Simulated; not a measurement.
# YSn3: stress in a strained cell

Aim: deform YSn3 (zz strain of -1 %) and compute stress, forces and field gradients with LAPW, PAW and all-electron datasets made for the crystal.

Method: DFT PBEsol, scalar-relativistic.

**1. The starting structure**

Symmetry: Pm-3m, No. 221, cubic system. Conventional cell: a = 4.666 Å, b = 4.666 Å, c = 4.666 Å, α = 90.00°, β = 90.00°, γ = 90.00°. Y (site symmetry m-3m) has 12 Sn at 3.30 Å in its first shell of neighbours. Sn (site symmetry 4/mmm) has 4 Y at 3.30 Å and 8 Sn at 3.30 Å in its first shell of neighbours.

Coordinates:

```cif
data_structure
_symmetry_space_group_name_H-M 'Pm-3m'
_symmetry_Int_Tables_number 221
_cell_length_a 4.6660
_cell_length_b 4.6660
_cell_length_c 4.6660
_cell_angle_alpha 90.000
_cell_angle_beta 90.000
_cell_angle_gamma 90.000
_cell_volume 101.59
loop_
_atom_site_label
_atom_site_type_symbol
_atom_site_symmetry_multiplicity
_atom_site_Wyckoff_symbol
_atom_site_fract_x
_atom_site_fract_y
_atom_site_fract_z
_atom_site_occupancy
Y1 Y 1 a 0.00000 0.00000 0.00000 1
Sn1 Sn 3 c 0.00000 0.50000 0.50000 1
```

The file gives the conventional cell by its symmetry; the runs use the cell typed in the input.

Atoms are numbered in the order of the input: Y1, Sn2, Sn3, Sn4.

**2. After the deformation**

Space group Pm-3m before, P4/mmm after.

**3. All-electron LAPW**

Input file input.yaml:

```yaml
crystal:
  lattice:
    - [4.666, 0.0, 0.0]
    - [0.0, 4.666, 0.0]
    - [0.0, 0.0, 4.61934]
  atoms:
    - { symbol: "Y", position: [0.0, 0.0, 0.0] }
    - { symbol: Sn, position: [0.0, 0.5, 0.5] }
    - { symbol: Sn, position: [0.5, 0.0, 0.5] }
    - { symbol: Sn, position: [0.5, 0.5, 0.0] }
kpoints:
  mp_grid: { grid: [8, 8, 8] }
  band_path:
    path:
      - [0.0, 0.0, 0.0]
      - [0.0, 0.5, 0.0]
      - [0.5, 0.5, 0.0]
      - [0.0, 0.0, 0.0]
      - [0.0, 0.0, 0.5]
      - [0.0, 0.5, 0.5]
      - [0.5, 0.5, 0.5]
      - [0.0, 0.0, 0.5]
      - [0.0, 0.5, 0.0]
    npoints: 5
scf:
  occupations: { method: fermi_dirac, width: 0.05 }
hamiltonian:
  xc: pbesol
  pseudopotentials: { kind: all_electron, lapw: { basis_error: 0.001 } }
output:
  forces: true
  stress: true
  eigenvalues: true
```

On the command line:

```
$ dft run input.yaml --threads 1 --pin off --max-ram 4096MiB --backend cpu --events-out ev --progress --plain --runs-dir out
```

The log of the run, shortened:

```text
LAPW: plane waves up to 6.698 Å⁻¹, error target 1.0e-3 eV per atom; small_component_spin mean_spin; Y in spheres of 1.641 Å, 21 of its electrons in bands, Dirac shells []; Sn in spheres of 1.641 Å, 22 of its electrons in bands, Dirac shells []
[...]
Pseudopotentials: kind: all_electron
Pseudopotential: Y, LAPW, valence charge 21, Koelling and Harmon's equation, gaussian nucleus
Pseudopotential: Sn, LAPW, valence charge 22, Koelling and Harmon's equation, gaussian nucleus
Functional definition: PBEsol
[...]
Crystal: 4 atoms, lattice volume = 100.570 Å³
Basis set: ecut = 170.90953082976404 eV, 485 PW (Γ), exchange–correlation at level 2
Bands: 53, of which v1, the nominal top of the filled ones, is band 44 counted from 1 (43 counted from 0)
Symmetry: 16 space group operations
Space group: P4/mmm (ITA 123), of the structure as read, at distance tolerance 4.7e-5 Å
k-points: 75 of 512
[...]
SCF iter   1: F=—  HF=-596112.995887 eV  |F-HF|=—  |Δ(HF+E_count)|=         —  Δρ=9.32e-3  dr2=1.53e-1  ethr=1.75e-4  ⟨swp⟩=3.0  Hψ=25600  notcnv=0
[...]
the basis was enlarged: its passes take 125.1 KiB over the memory plan, 1 of 1 planned eigensolver slots
[...]
SCF iter  10: F=-596112.842937 eV  HF=-596112.842937 eV  |F-HF|=3.69e-8  |Δ(HF+E_count)|=   4.05e-8  Δρ=5.05e-6  dr2=3.00e-8  ethr=6.35e-10  ⟨swp⟩=2.1  Hψ=12082  notcnv=0
[...]
NSCF: frozen V_eff on 41 k-points
SCF converged after 10 iterations
Free energy (F): -596112.842937 eV
[...]
E sigma→0 (E₀):  -596112.832528 eV
Entropy (-TS):   -0.020818 eV (-5.205 meV/atom)
Fermi energy:    15.216686 eV
[...]
--- Forces (eV/Å), atoms counted from 1 ---
  atom   1  Y      0.00000000     0.00000000     0.00000000
  atom   2  Sn     0.00000000    -0.00000000     0.00000000
  atom   3  Sn    -0.00000000     0.00000000     0.00000000
  atom   4  Sn     0.00000000    -0.00000000     0.00000000
[...]
--- Stress (GPa, compression-positive) ---
       -0.225099       0.000000       0.000000
        0.000000      -0.225099       0.000000
        0.000000       0.000000      -0.183302
  P = ⅓ Tr σ = -0.2112 GPa (-2.112 kbar)
--- Band table (eV; the first three rows and the last of 75) ---
[...]
```

It took 98 s on 1 thread of Arm Neoverse V1, shared host; peak memory 0.71 GiB.

Result: pressure -0.21 GPa; no gap.

**4. PAW with frozen cores**

Input file input.yaml:

```yaml
crystal:
  lattice:
    - [4.666, 0.0, 0.0]
    - [0.0, 4.666, 0.0]
    - [0.0, 0.0, 4.61934]
  atoms:
    - { symbol: "Y", position: [0.0, 0.0, 0.0] }
    - { symbol: Sn, position: [0.0, 0.5, 0.5] }
    - { symbol: Sn, position: [0.5, 0.0, 0.5] }
    - { symbol: Sn, position: [0.5, 0.5, 0.0] }
kpoints:
  mp_grid: { grid: [8, 8, 8] }
scf:
  occupations: { method: fermi_dirac, width: 0.05 }
hamiltonian:
  xc: pbesol
  pseudopotentials: { kind: paw }
output:
  forces: true
  stress: true
  eigenvalues: true
  efg: { contact_densities: true }
  write_density: true
  write_potential: true
  elf: true
  volumetric_format: npy
```

On the command line:

```
$ dft run input.yaml --threads 1 --pin off --max-ram 4096MiB --backend cpu --events-out ev --progress --plain --runs-dir out
```

The log of the run, shortened:

```text
Y, Sn: output.efg is read without spin–orbit coupling, which moves field gradients at and beside such atoms by some per cent and up to a factor of two; PAW files take it under magnetization.noncollinear and magnetization.spin_orbit
[...]
Pseudopotentials: kind: paw
Pseudopotential: Y, paw, valence charge 11, recommended cutoff 420 eV (normal)
Pseudopotential: Sn, paw, valence charge 14, recommended cutoff 420 eV (normal)
[... 1 set-up line as earlier in the session ...]
[...]
Crystal: 4 atoms, lattice volume = 100.570 Å³
Basis set: ecut = 420 eV, 1935 PW (Γ), exchange–correlation on 64×64×64 points (8 copies of the dense FFT grid, shifted against one another)
Bands: 32, of which v1, the nominal top of the filled ones, is band 27 counted from 1 (26 counted from 0)
[... 2 set-up lines as earlier in the session ...]
k-points: 75 of 512
[...]
--- Stress (GPa, compression-positive) ---
       -0.227630       0.000000       0.000000
        0.000000      -0.227630       0.000000
        0.000000       0.000000      -0.185479
  P = ⅓ Tr σ = -0.2136 GPa (-2.136 kbar)
--- PAW observables at the nuclei: V_zz in 10²¹ V/m², potentials from the cell's mean, atoms counted from 1 ---
  atom   1  Y  V_zz =    -0.158206   η = 0.0000   by run symmetry: allowed
            electrostatic potential = -5718.139425 V   contact ρ = 443145.507511 e/Å³
  atom   2  Sn V_zz =   +14.620645   η = 0.0177   by run symmetry: allowed
            electrostatic potential = -8175.952606 V   contact ρ = 1234620.365743 e/Å³
  atom   3  Sn V_zz =   +14.620645   η = 0.0177   by run symmetry: allowed
            electrostatic potential = -8175.952606 V   contact ρ = 1234620.365743 e/Å³
  atom   4  Sn V_zz =   +13.681856   η = 0.0000   by run symmetry: allowed
            electrostatic potential = -8175.939154 V   contact ρ = 1234620.065635 e/Å³
--- Band table (eV; the first three rows and the last of 75) ---
[...]
```

It took 20 s on 1 thread of Arm Neoverse V1, shared host; peak memory 0.52 GiB.

Read from it: pressure -0.21 GPa; no gap; Vzz Y1 -0.16 (η = 0.00), Sn2 14.62 (η = 0.02), Sn4 13.68 (η = 0.00) (10²¹ V/m²).

Density in a lattice plane of the grid's cell (edges 4.67 and 4.62 Å, at 0.000 of the third edge), which holds Y and Sn.

Values in e/Å³, 12 rows by 12 columns:
```
 3.65  2.99  1.01  0.19  0.09  0.09  0.09  0.09  0.09  0.19  1.01  2.99
 1.50  1.03  0.36  0.14  0.12  0.14  0.14  0.14  0.12  0.14  0.36  1.03
 0.25  0.20  0.14  0.15  0.20  0.28  0.32  0.28  0.20  0.15  0.14  0.20
 0.09  0.09  0.12  0.20  0.40  0.93  1.44  0.93  0.40  0.20  0.12  0.09
 0.07  0.09  0.13  0.27  0.91  4.24  8.20  4.24  0.91  0.27  0.13  0.09
 0.07  0.09  0.14  0.31  1.38  8.09 16.58  8.09  1.38  0.31  0.14  0.09
 0.07  0.09  0.13  0.27  0.91  4.24  8.20  4.24  0.91  0.27  0.13  0.09
 0.09  0.09  0.12  0.20  0.40  0.93  1.44  0.93  0.40  0.20  0.12  0.09
 0.25  0.20  0.14  0.15  0.20  0.28  0.32  0.28  0.20  0.15  0.14  0.20
 1.50  1.03  0.36  0.14  0.12  0.14  0.14  0.14  0.12  0.14  0.36  1.03
 3.65  2.99  1.01  0.19  0.09  0.09  0.09  0.09  0.09  0.19  1.01  2.99
 3.12  3.64  1.46  0.23  0.09  0.07  0.07  0.07  0.09  0.23  1.46  3.64
```
Columns run along the first of these edges and rows up along the second, over one cell in 12 and 12 even steps from the bottom left corner. Atoms in the plane (fractional): Y at (0.00, 0.00), Sn at (0.50, 0.50).

ELF in the same plane.

Ten even steps from ' ' (0.00) to '@' (0.85):
```
**##@@@@@@++..    ....::::::....    ..++@@@@@@##
@@@@@@@@##--......::::------::::......--##@@@@@@
@@@@@@##==::....::--==========--::....::==##@@@@
##**++--::....--==++++++++++++++==--....::--++**
::........::--++++++==========++++++--::........
      ..::--++++======------======++++--::..    
  ....::--++++====----::::::----====++++--::....
....::--==++++====--..      ..--====++++==--::..
..::::--==++====--..          ..--====++==--::::
::::::--==++====--..          ..--====++==--::::
..::::--==++====--..          ..--====++==--::::
....::--==++++====--..      ..--====++++==--::..
  ....::--++++====----::::::----====++++--::....
      ..::--++++======------======++++--::..    
::........::--++++++==========++++++--::........
##**++--::....--==++++++++++++++==--....::--++**
@@@@@@##==::....::--==========--::....::==##@@@@
@@@@@@@@##--......::::------::::......--##@@@@@@
**##@@@@@@++..    ....::::::....    ..++@@@@@@##
--++@@@@@@**::    ..............    ::**@@@@@@++
```
Columns run along the first of these edges and rows up along the second, over one cell in 24 and 20 even steps from the bottom left corner. Atoms in the plane (fractional): Y at (0.00, 0.00), Sn at (0.50, 0.50).

Both are smooth fields of the valence electrons: close to the nuclei they are not physical.

Maxima of ELF outside the ion cores: 0.48 on the Sn–Y line, 1.4 Å from Sn.

**5. All-electron PAW on datasets made for the crystal**

Edit input.yaml of step 4 so:

```diff
@@ -16,3 +16,3 @@
   xc: pbesol
-  pseudopotentials: { kind: paw }
+  pseudopotentials: { kind: all_electron, datasets: crystal }
 output:
@@ -22,5 +22 @@
   efg: { contact_densities: true }
-  write_density: true
-  write_potential: true
-  elf: true
-  volumetric_format: npy
```

On the command line:

```
$ dft run input.yaml --threads 1 --pin off --max-ram 4096MiB --backend cpu --events-out ev --progress --plain --runs-dir out
```

The log of the run, shortened:

```text
[...]
Y, Sn: output.efg is read without spin–orbit coupling, which moves field gradients at and beside such atoms by some per cent and up to a factor of two; PAW files take it under magnetization.noncollinear and magnetization.spin_orbit
[...]
[... 1 set-up line as earlier in the session ...]
Pseudopotential: Y, paw, valence charge 11, recommended cutoff 260 eV (normal), Koelling and Harmon's equation, gaussian nucleus
Pseudopotential: Sn, paw, valence charge 14, recommended cutoff 260 eV (normal), Koelling and Harmon's equation, gaussian nucleus
[... 1 set-up line as earlier in the session ...]
[...]
Crystal: 4 atoms, lattice volume = 100.570 Å³
Basis set: ecut = 260 eV, 941 PW (Γ), exchange–correlation on 50×50×50 points (8 copies of the dense FFT grid, shifted against one another)
Bands: 32, of which v1, the nominal top of the filled ones, is band 27 counted from 1 (26 counted from 0)
[...]
--- Stress (GPa, compression-positive) ---
       -0.226380       0.000000       0.000000
        0.000000      -0.226380       0.000000
        0.000000       0.000000      -0.184482
  P = ⅓ Tr σ = -0.2124 GPa (-2.124 kbar)
--- PAW observables at the nuclei: V_zz in 10²¹ V/m², potentials from the cell's mean, atoms counted from 1 ---
  atom   1  Y  V_zz =    -0.156337   η = 0.0000   by run symmetry: allowed
            electrostatic potential = -5716.263197 V   contact ρ = 443210.328984 e/Å³
  atom   2  Sn V_zz =   +14.729830   η = 0.0176   by run symmetry: allowed
            electrostatic potential = -8174.014931 V   contact ρ = 1234520.164160 e/Å³
  atom   3  Sn V_zz =   +14.729830   η = 0.0176   by run symmetry: allowed
            electrostatic potential = -8174.014931 V   contact ρ = 1234520.164147 e/Å³
  atom   4  Sn V_zz =   +13.789075   η = 0.0000   by run symmetry: allowed
            electrostatic potential = -8174.001263 V   contact ρ = 1234519.868271 e/Å³
--- Band table (eV; the first three rows and the last of 75) ---
[...]
```

Run time: 33 s. Hardware: 1 thread of Arm Neoverse V1, shared host; peak memory 0.74 GiB.

Result: pressure -0.21 GPa; no gap; Vzz Y1 -0.16 (η = 0.00), Sn2 14.73 (η = 0.02), Sn4 13.79 (η = 0.00) (10²¹ V/m²).

**6. Stress and forces compared**

Stress (GPa, compression positive):

```
          method     xx     yy     zz    yz    xz    xy
            LAPW  -0.23  -0.23  -0.18  0.00  0.00  0.00
             PAW  -0.23  -0.23  -0.19  0.00  0.00  0.00
crystal datasets  -0.23  -0.23  -0.18  0.00  0.00  0.00
```

```
          method  pressure (GPa)  Vzz Y1 (10²¹ V/m²)  Vzz Sn2 (10²¹ V/m²)  Vzz Sn4 (10²¹ V/m²)  SCF cycles, by the record's count
            LAPW           -0.21                   –                    –                    –                                 10
             PAW           -0.21               -0.16                14.62                13.68                                  6
crystal datasets           -0.21               -0.16                14.73                13.79                                  9
```

**7. What came out**

| quantity | value |
| --- | --- |
| pressure | LAPW -0.21, PAW -0.21, crystal datasets -0.21 GPa |
| largest shear or deviatoric stress (LAPW) | 0.03 GPa |

What this shows: The largest part of the stress beyond the pressure is 0.03 GPa in size, in the zz component; the atoms are carried along and not relaxed. No run of the undeformed cell stands beside it, so pressure and stress hold what the given cell had before the change, as far as its symmetry allows. PAW: stress within 0.01 GPa of LAPW. Crystal datasets: stress within 0.01 GPa of LAPW.
